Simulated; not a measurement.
**C: an energy map of one atom and further scans**

Aim: for C, map the energy of atom 1 (C) over a plane and see what random moves of the atoms cost.

Program: an electronic-structure code. Level of theory: DFT PBE+D3(BJ), scalar-relativistic, plane waves, PAW. These are calculated values, not measurements.

7 further runs of the same task are left out: 3 for a broken database entry, 4 set aside as unsound or not needed.

### 1 The starting structure

It takes space group R-3m (No. 166, trigonal). The conventional cell has a = 2.465 Å, b = 2.465 Å, c = 20.804 Å, α = 90.00°, β = 90.00°, γ = 120.00°. C (site symmetry 3m) has 3 C at 1.42 Å as nearest neighbours.

Structure file:

```cif
data_structure
_symmetry_space_group_name_H-M 'P 1'
_symmetry_Int_Tables_number 1
_cell_length_a 7.0792
_cell_length_b 7.0792
_cell_length_c 7.0792
_cell_angle_alpha 20.052
_cell_angle_beta 20.052
_cell_angle_gamma 20.052
_cell_volume 36.49
loop_
_atom_site_label
_atom_site_type_symbol
_atom_site_fract_x
_atom_site_fract_y
_atom_site_fract_z
_atom_site_occupancy
C1 C 0.08115 0.08115 0.08115 1
C2 C 0.91885 0.91885 0.91885 1
C3 C 0.25216 0.25216 0.25216 1
C4 C 0.74784 0.74784 0.74784 1
```

It is the result of an earlier relaxation at this level (volume 9.12 Å³/atom; gap on the mesh: 0.25 eV).

### 2 The reference cell

The reference gives a free energy of -1004.3232 eV, pressure -0.02 GPa, largest force 0.000 eV/Å and gap on the mesh 0.25 eV. It was computed beforehand with the settings of the runs below.

### 3 The scan: an energy map of one atom

Atom 1 (C) is moved by p along (1.000, 0.000, 0.000) and q along (0.000, 1.000, 0.000) (Å), all else fixed; its images in the other cells move with it. Points alike by symmetry are run once.

### 4 p = -0.450, q = -0.450

Input file input.yaml:

```yaml
crystal:
  lattice:
    - [1.2324394249, 0.7115492337, 6.934659454]
    - [-1.2324394249, 0.7115492337, 6.934659454]
    - [0.0, -1.4230984675, 6.934659454]
  atoms:
    - { symbol: C, position: [-0.2068162116, 0.1583132957, 0.291959971] }
    - { symbol: C, position: [0.9188476483, 0.9188476483, 0.9188476483] }
    - { symbol: C, position: [0.2521616043, 0.2521616043, 0.2521616043] }
    - { symbol: C, position: [0.7478383957, 0.7478383957, 0.7478383957] }
basis:
  ecutwfc: 420
kpoints:
  mp_grid: { grid: [18, 18, 18] }
hamiltonian:
  xc: pbe
  dispersion: d3bj
scf:
  occupations: { method: gaussian, width: 0.03 }
output:
  forces: true
  stress: true
  eigenvalues: true
```

Run with:

```console
> dft run input.yaml --threads 2 --pin off --max-ram 5120MiB --backend cpu --events-out ev --progress --plain --runs-dir out
```

Standard output (excerpt; [...] marks lines left out):

```text
Warning: RAYON_NUM_THREADS=2 ignored (pool sized by the plan → 2); use --threads N
[...]
Pseudopotentials: kind: paw
Pseudopotential: C, paw, valence charge 4, recommended cutoff 420 eV (normal), C.paw
Functional definition: PBE
[...]
Crystal: 4 atoms, lattice volume = 36.488 Å³
Basis set: ecut = 420 eV, 695 PW (Γ), FFT grids on a1−a3, a2−a3, a3, exchange–correlation on 36×36×96 points (8 copies of the dense FFT grid, shifted against one another)
Bands: 12, of which v1, the nominal top of the filled ones, is band 8 counted from 1 (7 counted from 0)
Symmetry: 1 space group operations
Space group: P1 (ITA 1), of the structure as read, at distance tolerance 3.3e-5 Å
k-points: 2920 of 5832 (time reversal used)
[...]
SCF iter   1: F=—  HF=-999.052603 eV  |F-HF|=—  |Δ(HF+E_count)|=         —  Δρ=1.60e-2  dr2=1.72e-1  ethr=1.77e-3  ⟨swp⟩=6.2  Hψ=210990  notcnv=0
[...]
SCF iter   7: F=-998.993782 eV  HF=-998.993782 eV  |F-HF|=1.15e-8  |Δ(HF+E_count)|=   2.74e-7  Δρ=1.23e-5  dr2=5.41e-8  ethr=6.25e-10  ⟨swp⟩=4.2  Hψ=164303  notcnv=0
[...]
SCF converged after 7 iterations
Free energy (F): -998.993782 eV
[...]
E sigma→0 (E₀):  -998.993720 eV
Entropy (-TS):   -0.000123 eV (-0.031 meV/atom)
Fermi energy:    6.825636 eV
[...]
--- Forces (eV/Å), atoms counted from 1 ---
  atom   1  C     -9.34043739    21.33256167     0.00494301
  atom   2  C      0.00517417     0.00995965    -0.01574953
  atom   3  C     -0.00933807     0.00524352    -0.00620092
  atom   4  C      9.34455334   -21.34766190     0.01735706
[...]
--- Stress (GPa, compression-positive) ---
       51.318685     -16.119454       0.217791
      -16.119451      92.339557      -0.347681
        0.217790      -0.347681      -0.745076
  P = ⅓ Tr σ = 47.6377 GPa (476.377 kbar)
--- Band table (eV; the first three rows and the last of 2920) ---
  k-point 0: bands = ["-13.0625", "-12.7286", "-2.4338", "-2.0320", "-0.4161", "3.4826", "3.4829", "6.5568", "10.6147", "14.8577", "14.8586", "14.9957"]
[...]
```

It took 54 s on 2 threads of Intel Xeon at 2.70GHz, shared host; peak memory 1.7 GiB.

### 5 A run with other settings

Edit input.yaml of step 4 so:

```diff
@@ -19,5 +19,7 @@
   occupations: { method: gaussian, width: 0.03 }
+  max_iter: 100
 output:
   forces: true
+  eigenvalues: true
   stress: true
-  eigenvalues: true
+total_charge: 10
```

Run with:

```console
> dft run input.yaml --threads 2 --pin off --max-ram 5120MiB --backend cpu --events-out ev --progress --plain --runs-dir out
```

Standard output (excerpt; [...] marks lines left out):

```text
Warning: RAYON_NUM_THREADS=2 ignored (pool sized by the plan → 2); use --threads N
[...]
[... 3 set-up lines as earlier in the session ...]
[...]
Crystal: 4 atoms, lattice volume = 36.488 Å³
Basis set: ecut = 420 eV, 695 PW (Γ), FFT grids on a1−a3, a2−a3, a3, exchange–correlation on 36×36×96 points (8 copies of the dense FFT grid, shifted against one another)
Bands: 7, of which v1, the nominal top of the filled ones, is band 3 counted from 1 (2 counted from 0)
[... 2 set-up lines as earlier in the session ...]
k-points: 2920 of 5832 (time reversal used)
[...]
SCF iter   1: F=—  HF=-962.985957 eV  |F-HF|=—  |Δ(HF+E_count)|=         —  Δρ=2.43e-1  dr2=3.02e1  ethr=1.77e-3  ⟨swp⟩=6.0  Hψ=213924  notcnv=0
[...]
SCF iter  14: F=-961.134326 eV  HF=-961.134326 eV  |F-HF|=5.13e-8  |Δ(HF+E_count)|=   4.71e-8  Δρ=1.36e-5  dr2=8.08e-8  ethr=1.67e-9  ⟨swp⟩=5.9  Hψ=133806  notcnv=0
[...]
SCF converged after 14 iterations
Free energy (F): -961.134326 eV
[...]
E sigma→0 (E₀):  -961.133156 eV
Entropy (-TS):   -0.002340 eV (-0.585 meV/atom)
Fermi energy:    -17.359016 eV
[...]
--- Forces (eV/Å), atoms counted from 1 ---
  atom   1  C    -16.99708119    40.91913768     4.48905865
  atom   2  C      0.01027073     0.00771437    -4.45049555
  atom   3  C     -0.00006614     0.00304673    -4.54310266
  atom   4  C     16.98672345   -40.92949632     4.50452265
[...]
--- Stress (GPa, compression-positive) ---
      511.191244    -176.202152       0.238850
     -176.202401     761.761528      -0.057108
        0.238854      -0.057115    -585.781638
  P = ⅓ Tr σ = 229.0570 GPa (2290.570 kbar)
--- Band table (eV; the first three rows and the last of 2920) ---
  k-point 0: bands = ["-24.8035", "-23.4317", "-17.1881", "-12.1313", "-12.1305", "-7.7469", "-7.2804"]
[...]
```

Wall time 62 s (2 threads of Intel Xeon at 2.70GHz, shared host); peak memory 1.5 GiB.

### 6 A look at that input

This run ends as converged. It gives a pressure of 229 GPa and a largest force of 44.5 eV/Å, far from the sound run.

Look at the input: total_charge is 10. The typed charge changes the electron count, so this is no longer the system that was meant.

To undo it: delete total_charge (the default then holds).

| run | ending | energy change | pressure (GPa) | gap (eV) | force (eV/Å) | cycles | time |
| --- | --- | --- | --- | --- | --- | --- | --- |
| step 4 | converged | - | 47.6 | 0.00 | 23.30 | 7 | 54 s |
| altered | converged | not comparable | 229.1 | 0.00 | 44.54 | 14 | 62 s |

After a change of charge the difference of the totals has no physical meaning; the pressure goes from 47.6 to 229.1 GPa and the largest force goes from 23.30 to 44.54 eV/Å. A charged periodic cell is neutralised by a uniform background, so its energy and pressure also depend on the cell's size.

### 7 Point p = -0.450, q = 0.000

Edit input.yaml of step 4 so:

```diff
@@ -6,3 +6,3 @@
   atoms:
-    - { symbol: C, position: [-0.2068162116, 0.1583132957, 0.291959971] }
+    - { symbol: C, position: [-0.101412402, 0.2637171054, 0.0811523517] }
     - { symbol: C, position: [0.9188476483, 0.9188476483, 0.9188476483] }
```

Run with:

```console
> dft run input.yaml --threads 2 --pin off --max-ram 5120MiB --backend cpu --events-out ev --progress --plain --runs-dir out
```

Standard output (excerpt; [...] marks lines left out):

```text
[...]
SCF converged after 8 iterations
Free energy (F): -998.883502 eV
[...]
E sigma→0 (E₀):  -998.883338 eV
Entropy (-TS):   -0.000328 eV (-0.082 meV/atom)
Fermi energy:    7.408528 eV
[...]
--- Forces (eV/Å), atoms counted from 1 ---
  atom   1  C     25.60665322   -20.73459747     0.00387097
  atom   2  C      0.00886234     0.00688305    -0.00986259
  atom   3  C      0.00426316    -0.01749874    -0.00956866
  atom   4  C    -25.61977134    20.74520914     0.01560809
[...]
--- Stress (GPa, compression-positive) ---
       80.912289     -49.263163      -0.224312
      -49.263170      57.443087       0.265289
       -0.224312       0.265289      -0.730448
  P = ⅓ Tr σ = 45.8750 GPa (458.750 kbar)
--- Band table (eV; the first three rows and the last of 2920) ---
  k-point 0: bands = ["-13.0701", "-12.8250", "-2.0495", "-1.3687", "-0.3925", "3.5940", "3.5945", "7.3603", "10.5735", "11.5798", "14.9679", "14.9683"]
[...]
```

Run time: 52 s. Hardware: 2 threads of Intel Xeon at 2.70GHz, shared host; peak memory 1.7 GiB.

### 8 Changed: occupations.method tetrahedron_uncorrected, ecutwfc left out, width left out

Edit input.yaml of step 7 so:

```diff
@@ -10,4 +10,2 @@
     - { symbol: C, position: [0.7478383957, 0.7478383957, 0.7478383957] }
-basis:
-  ecutwfc: 420
 kpoints:
@@ -18,6 +16,6 @@
 scf:
-  occupations: { method: gaussian, width: 0.03 }
+  occupations: { method: tetrahedron_uncorrected }
 output:
   forces: true
+  eigenvalues: true
   stress: true
-  eigenvalues: true
```

Run with:

```console
> dft run input.yaml --threads 2 --pin off --max-ram 5120MiB --backend cpu --events-out ev --progress --plain --runs-dir out
```

Standard output (excerpt; [...] marks lines left out):

```text
Warning: RAYON_NUM_THREADS=2 ignored (pool sized by the plan → 2); use --threads N
[...]
[... 3 set-up lines as earlier in the session ...]
[...]
Crystal: 4 atoms, lattice volume = 36.488 Å³
Basis set: ecut = 420 eV, 695 PW (Γ), FFT grids on a1−a3, a2−a3, a3, exchange–correlation on 36×36×96 points (8 copies of the dense FFT grid, shifted against one another)
Bands: 12, of which v1, the nominal top of the filled ones, is band 8 counted from 1 (7 counted from 0)
[... 2 set-up lines as earlier in the session ...]
k-points: 2920 of 5832 (time reversal used)
[...]
SCF iter   1: F=—  HF=-998.883728 eV  |F-HF|=—  |Δ(HF+E_count)|=         —  Δρ=1.23e-2  dr2=4.54e-2  ethr=1.77e-3  ⟨swp⟩=6.4  Hψ=215429  notcnv=0
[...]
SCF iter   7: F=-998.876976 eV  HF=-998.876976 eV  |F-HF|=1.14e-8  |Δ(HF+E_count)|=   5.40e-7  Δρ=8.89e-6  dr2=3.74e-8  ethr=6.25e-10  ⟨swp⟩=4.0  Hψ=166335  notcnv=0
[...]
SCF converged after 7 iterations
Free energy (F): -998.876976 eV
[...]
E sigma→0 (E₀):  -998.876976 eV
Entropy (-TS):   -0.000000 eV (-0.000 meV/atom)
Fermi energy:    7.283893 eV
[...]
--- Forces (eV/Å), atoms counted from 1 ---
  atom   1  C     25.44115278   -20.68341898     0.00107085
  atom   2  C      0.00778778    -0.00308372    -0.01340597
  atom   3  C      0.00607838    -0.00782745    -0.00759646
  atom   4  C    -25.45507176    20.69438300     0.01992428
[...]
--- Stress (GPa, compression-positive) ---
       81.235481     -48.731866      -0.272310
      -48.731853      57.511539       0.293339
       -0.272310       0.293339      -0.706985
  P = ⅓ Tr σ = 46.0133 GPa (460.133 kbar)
--- Band table (eV; the first three rows and the last of 2920) ---
  k-point 0: bands = ["-13.0714", "-12.8134", "-2.0523", "-1.3804", "-0.3852", "3.6173", "3.6174", "7.3505", "10.5716", "11.5685", "14.9902", "14.9906"]
[...]
```

It took 62 s on 2 threads of Intel Xeon at 2.70GHz, shared host; peak memory 1.7 GiB.

| run | ending | energy change | pressure (GPa) | gap (eV) | force (eV/Å) | cycles | time |
| --- | --- | --- | --- | --- | --- | --- | --- |
| step 7 | converged | 0 | 45.9 | 0.00 | 32.97 | 8 | 52 s |
| variant | converged | +1.6 meV/atom (σ→0) | 46.0 | 0.00 | 32.81 | 7 | 62 s |

Changing the smearing moves the energy by +1.6 meV/atom (σ→0 values), and the largest force goes from 32.97 to 32.81 eV/Å. Cost: 7 SCF cycles against 8.

### 9 p = 0.000, q = -0.450

Edit input.yaml of step 7 so:

```diff
@@ -6,3 +6,3 @@
   atoms:
-    - { symbol: C, position: [-0.101412402, 0.2637171054, 0.0811523517] }
+    - { symbol: C, position: [-0.024251458, -0.024251458, 0.291959971] }
     - { symbol: C, position: [0.9188476483, 0.9188476483, 0.9188476483] }
```

Run with:

```console
> dft run input.yaml --threads 2 --pin off --max-ram 5120MiB --backend cpu --events-out ev --progress --plain --runs-dir out
```

Standard output (excerpt; [...] marks lines left out):

```text
Warning: RAYON_NUM_THREADS=2 ignored (pool sized by the plan → 2); use --threads N
[...]
[... 3 set-up lines as earlier in the session ...]
[...]
Crystal: 4 atoms, lattice volume = 36.488 Å³
Basis set: ecut = 420 eV, 695 PW (Γ), FFT grids on a1−a3, a2−a3, a3, exchange–correlation on 36×36×96 points (8 copies of the dense FFT grid, shifted against one another)
Bands: 12, of which v1, the nominal top of the filled ones, is band 8 counted from 1 (7 counted from 0)
Symmetry: 2 space group operations
Space group: Cm (ITA 8), of the structure as read, at distance tolerance 3.3e-5 Å
k-points: 1550 of 5832 (time reversal used)
[...]
SCF iter   1: F=—  HF=-995.241058 eV  |F-HF|=—  |Δ(HF+E_count)|=         —  Δρ=1.29e-2  dr2=4.34e-2  ethr=1.77e-3  ⟨swp⟩=6.2  Hψ=112018  notcnv=0
[...]
SCF iter   7: F=-995.233291 eV  HF=-995.233291 eV  |F-HF|=5.68e-9  |Δ(HF+E_count)|=   1.82e-7  Δρ=1.07e-5  dr2=2.74e-8  ethr=6.25e-10  ⟨swp⟩=6.0  Hψ=92687  notcnv=0
[...]
SCF converged after 7 iterations
Free energy (F): -995.233291 eV
[...]
E sigma→0 (E₀):  -995.233278 eV
Entropy (-TS):   -0.000026 eV (-0.007 meV/atom)
Fermi energy:    6.992646 eV
[...]
--- Forces (eV/Å), atoms counted from 1 ---
  atom   1  C      0.00000000    58.36389368    -0.00809997
  atom   2  C      0.00000000     0.00967381    -0.01370430
  atom   3  C      0.00000000     0.00519609    -0.00539846
  atom   4  C      0.00000000   -58.37949490     0.02721846
[...]
--- Stress (GPa, compression-positive) ---
        7.163571       0.000000       0.000000
        0.000000     209.420843      -0.377097
        0.000000      -0.377096      -0.693447
  P = ⅓ Tr σ = 71.9637 GPa (719.637 kbar)
--- Band table (eV; the first three rows and the last of 1550) ---
  k-point 0: bands = ["-13.1450", "-12.7153", "-2.1549", "-0.5794", "-0.5332", "3.3855", "3.3857", "6.9566", "10.6958", "11.3770", "14.7612", "14.7618"]
[...]
```

Wall time 28 s (2 threads of Intel Xeon at 2.70GHz, shared host); peak memory 1.1 GiB.

### 10 Changing settings: ecutwfc 800 eV, chi_scale 0.0

Edit input.yaml of step 9 so:

```diff
@@ -11,3 +11,3 @@
 basis:
-  ecutwfc: 420
+  ecutwfc: "800 eV"
 kpoints:
@@ -19,5 +19,6 @@
   occupations: { method: gaussian, width: 0.03 }
+  initial_density: { chi_scale: 0.0 }
 output:
   forces: true
+  eigenvalues: true
   stress: true
-  eigenvalues: true
```

Run with:

```console
> dft run input.yaml --threads 2 --pin off --max-ram 5120MiB --backend cpu --events-out ev --progress --plain --runs-dir out
```

Standard output (excerpt; [...] marks lines left out):

```text
Warning: RAYON_NUM_THREADS=2 ignored (pool sized by the plan → 2); use --threads N
[...]
[... 3 set-up lines as earlier in the session ...]
[...]
Crystal: 4 atoms, lattice volume = 36.488 Å³
Basis set: ecut = 800 eV, 1861 PW (Γ), FFT grids on a1−a3, a2−a3, a3, exchange–correlation on 48×48×144 points (8 copies of the dense FFT grid, shifted against one another)
Bands: 12, of which v1, the nominal top of the filled ones, is band 8 counted from 1 (7 counted from 0)
[... 2 set-up lines as earlier in the session ...]
k-points: 1550 of 5832 (time reversal used)
[...]
SCF iter   1: F=—  HF=-1000.468722 eV  |F-HF|=—  |Δ(HF+E_count)|=         —  Δρ=2.15e-1  dr2=1.33e1  ethr=3.10e-3  ⟨swp⟩=6.0  Hψ=114740  notcnv=0
[...]
SCF iter  10: F=-995.252981 eV  HF=-995.252981 eV  |F-HF|=1.07e-9  |Δ(HF+E_count)|=   6.20e-8  Δρ=1.51e-6  dr2=1.51e-9  ethr=6.25e-10  ⟨swp⟩=6.8  Hψ=100808  notcnv=0
[...]
SCF converged after 10 iterations
Free energy (F): -995.252981 eV
[...]
E sigma→0 (E₀):  -995.252968 eV
Entropy (-TS):   -0.000026 eV (-0.006 meV/atom)
Fermi energy:    6.989320 eV
[...]
--- Forces (eV/Å), atoms counted from 1 ---
  atom   1  C      0.00000000    58.31230563    -0.00788808
  atom   2  C      0.00000000     0.00976316    -0.01388343
  atom   3  C      0.00000000     0.00512280    -0.00562218
  atom   4  C      0.00000000   -58.32718909     0.02727163
[...]
--- Stress (GPa, compression-positive) ---
        7.099697       0.000000       0.000000
        0.000000     209.177687      -0.377859
        0.000000      -0.377859      -0.694475
  P = ⅓ Tr σ = 71.8610 GPa (718.610 kbar)
--- Band table (eV; the first three rows and the last of 1550) ---
  k-point 0: bands = ["-13.1442", "-12.7133", "-2.1552", "-0.5790", "-0.5320", "3.3844", "3.3846", "6.9530", "10.6945", "11.3722", "14.7593", "14.7599"]
[...]
```

It took 85 s on 2 threads of Intel Xeon at 2.70GHz, shared host; peak memory 2.1 GiB.

| run | ending | energy change | pressure (GPa) | gap (eV) | force (eV/Å) | cycles | time |
| --- | --- | --- | --- | --- | --- | --- | --- |
| step 9 | converged | 0 | 72.0 | 0.00 | 58.38 | 7 | 28 s |
| variant | converged | -4.9 meV/atom | 71.9 | 0.00 | 58.33 | 10 | 85 s |

Changing the cutoff and start moves the energy by -4.9 meV/atom, and the largest force goes from 58.38 to 58.33 eV/Å. More plane waves (800 against 420 eV) lower the energy, so the reference carries about that much basis error. Cost: 10 SCF cycles against 7, 85 s against 28 s.

### 11 At p = 0.000, q = 0.450

Edit input.yaml of step 9 so:

```diff
@@ -6,3 +6,3 @@
   atoms:
-    - { symbol: C, position: [-0.024251458, -0.024251458, 0.291959971] }
+    - { symbol: C, position: [0.1865561614, 0.1865561614, -0.1296552676] }
     - { symbol: C, position: [0.9188476483, 0.9188476483, 0.9188476483] }
```

Run with:

```console
> dft run input.yaml --threads 2 --pin off --max-ram 5120MiB --backend cpu --events-out ev --progress --plain --runs-dir out
```

Standard output (excerpt; [...] marks lines left out):

```text
Warning: RAYON_NUM_THREADS=2 ignored (pool sized by the plan → 2); use --threads N
[...]
[... 3 set-up lines as earlier in the session ...]
[...]
Crystal: 4 atoms, lattice volume = 36.488 Å³
Basis set: ecut = 420 eV, 695 PW (Γ), FFT grids on a1−a3, a2−a3, a3, exchange–correlation on 36×36×96 points (8 copies of the dense FFT grid, shifted against one another)
Bands: 12, of which v1, the nominal top of the filled ones, is band 8 counted from 1 (7 counted from 0)
[... 2 set-up lines as earlier in the session ...]
k-points: 1550 of 5832 (time reversal used)
[...]
SCF iter   1: F=—  HF=-1001.534236 eV  |F-HF|=—  |Δ(HF+E_count)|=         —  Δρ=1.01e-2  dr2=2.31e-2  ethr=1.77e-3  ⟨swp⟩=6.3  Hψ=111609  notcnv=0
[...]
SCF iter   6: F=-1001.531520 eV  HF=-1001.531520 eV  |F-HF|=2.04e-8  |Δ(HF+E_count)|=   1.81e-7  Δρ=1.23e-5  dr2=6.22e-8  ethr=6.25e-10  ⟨swp⟩=6.4  Hψ=94857  notcnv=0
[...]
SCF converged after 6 iterations
Free energy (F): -1001.531520 eV
[...]
E sigma→0 (E₀):  -1001.531397 eV
Entropy (-TS):   -0.000246 eV (-0.062 meV/atom)
Fermi energy:    6.732854 eV
[...]
--- Forces (eV/Å), atoms counted from 1 ---
  atom   1  C      0.00000000    -6.45044394     0.02700431
  atom   2  C      0.00000000    -0.00872223    -0.02169968
  atom   3  C      0.00000000     0.00513010    -0.00839768
  atom   4  C      0.00000000     6.45402455     0.00313586
[...]
--- Stress (GPa, compression-positive) ---
       45.094318       0.000000       0.000000
        0.000000      19.815784      -0.022369
        0.000000      -0.022369      -0.587473
  P = ⅓ Tr σ = 21.4409 GPa (214.409 kbar)
--- Band table (eV; the first three rows and the last of 1550) ---
  k-point 0: bands = ["-13.2779", "-12.7783", "-2.1594", "-1.9925", "-0.2974", "3.6898", "3.6900", "7.6251", "10.5014", "11.5113", "15.0662", "15.0665"]
[...]
```

Run time: 30 s. Hardware: 2 threads of Intel Xeon at 2.70GHz, shared host; peak memory 1.1 GiB.

(Continued in part 2 of 2.)
